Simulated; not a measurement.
**Ga3Sn (Fm-3m): scan of one input key**

A script is to give a scan of one input key; the system is Ga3Sn (Fm-3m).

Program: the Python package of the program. Level of theory: DFT r2SCAN, plane waves, PAW. These are calculated values, not measurements.

## (1) Starting point

Symmetry: Fm-3m, No. 225, cubic system. The conventional cell has a = 6.933 Å, b = 6.933 Å, c = 6.933 Å, α = 90.00°, β = 90.00°, γ = 90.00°. Ga (site symmetry -43m) has 4 Ga at 3.00 Å and 4 Sn at 3.00 Å as nearest neighbours. Ga (site symmetry m-3m) has 8 Ga at 3.00 Å as nearest neighbours. Sn (site symmetry m-3m) has 8 Ga at 3.00 Å as nearest neighbours.

ga3sn.cif, read by the script:

```cif
data_Ga3Sn
_cell_length_a 4.902555
_cell_length_b 4.902555
_cell_length_c 4.902555
_cell_angle_alpha 60.00000
_cell_angle_beta 60.00000
_cell_angle_gamma 60.00000
_symmetry_space_group_name_H-M 'P 1'
_symmetry_Int_Tables_number 1
loop_
_symmetry_equiv_pos_as_xyz
'x, y, z'
loop_
_atom_site_label
_atom_site_type_symbol
_atom_site_fract_x
_atom_site_fract_y
_atom_site_fract_z
Ga1 Ga    0.250000    0.250000    0.250000
Ga2 Ga    0.750000    0.750000    0.750000
Ga3 Ga    0.500000    0.500000    0.500000
Sn4 Sn    0.000000    0.000000    0.000000
```

## (2) The script

ga3sn.py reads:

```python
import warnings

import dft as az
from ase.io import read

warnings.simplefilter('ignore', az.DeckWarning)

atoms = read('ga3sn.cif')
system = az.Crystal.from_ase(atoms)

calculation = system.calculation()
calculation = calculation.basis(500).kpoints(7, 7, 7)
calculation = calculation.functional('r2scan')
calculation = calculation.pseudopotentials('paw')
calculation = calculation.occupations(az.OccupationsMethod.COLD, width=0.1)
calculation = calculation.band_table()
typed = calculation.input()
rows = []
for value in [4, 6, 9]:
    edited = typed.set(az.key.basis.ecutrho_ratio, value)
    rep = az.Session.from_dict(edited).plan().execute().report
    rows.append((value, rep['free_energy_ev'], rep['n_iterations'], len(rep['eigenvalues_ev'][0]) if 'eigenvalues_ev' in rep else 0))
print(' density ratio            F eV      iterations    bands listed')
for row in rows:
    print(f'{str(row[0]):>14s}  {row[1]:14.5f}  {row[2]:14d}  {row[3]:14d}')
```

## (3) Running it

Run with:

```console
$ python ga3sn.py
```

Output:

```text
 density ratio            F eV      iterations    bands listed
             4    -17408.45969               7              32
             6    -17408.45978               7              32
             9    -17408.45983               7              32
```

Run time: 22 s. Hardware: 1 thread of Arm Neoverse V2, shared host; peak memory 1 GiB.

Lines on the test bed's own set-up are left out of the output.

## (4) What each run gave

The 3 runs, in the order started:

```
run  basis.ecutrho_ratio  energy from run 3 (meV/atom)  SCF cycles  CPU time (s)
  1                    4                          0.04           7           5.9
  2                    6                          0.01           7           6.4
  3                    9                          0.00           7           7.5
```

Energies are free energies F = E - TS of the smeared occupations. 

## (5) What came out

| quantity | value |
| --- | --- |
| runs compared | 3 |
| last run but one, from the last | +0.01 meV/atom |
| within 5 meV/atom of the last run from | 4 |

From basis.ecutrho_ratio 4 on, the energy stays within 1 meV/atom of the last run. The mesh is modest for a metal, so energies can be off by several to tens of meV an atom and pressures by half a GPa or more; differences at equal mesh fare better. This cell is a computed structure, which may not be the phase found in nature.
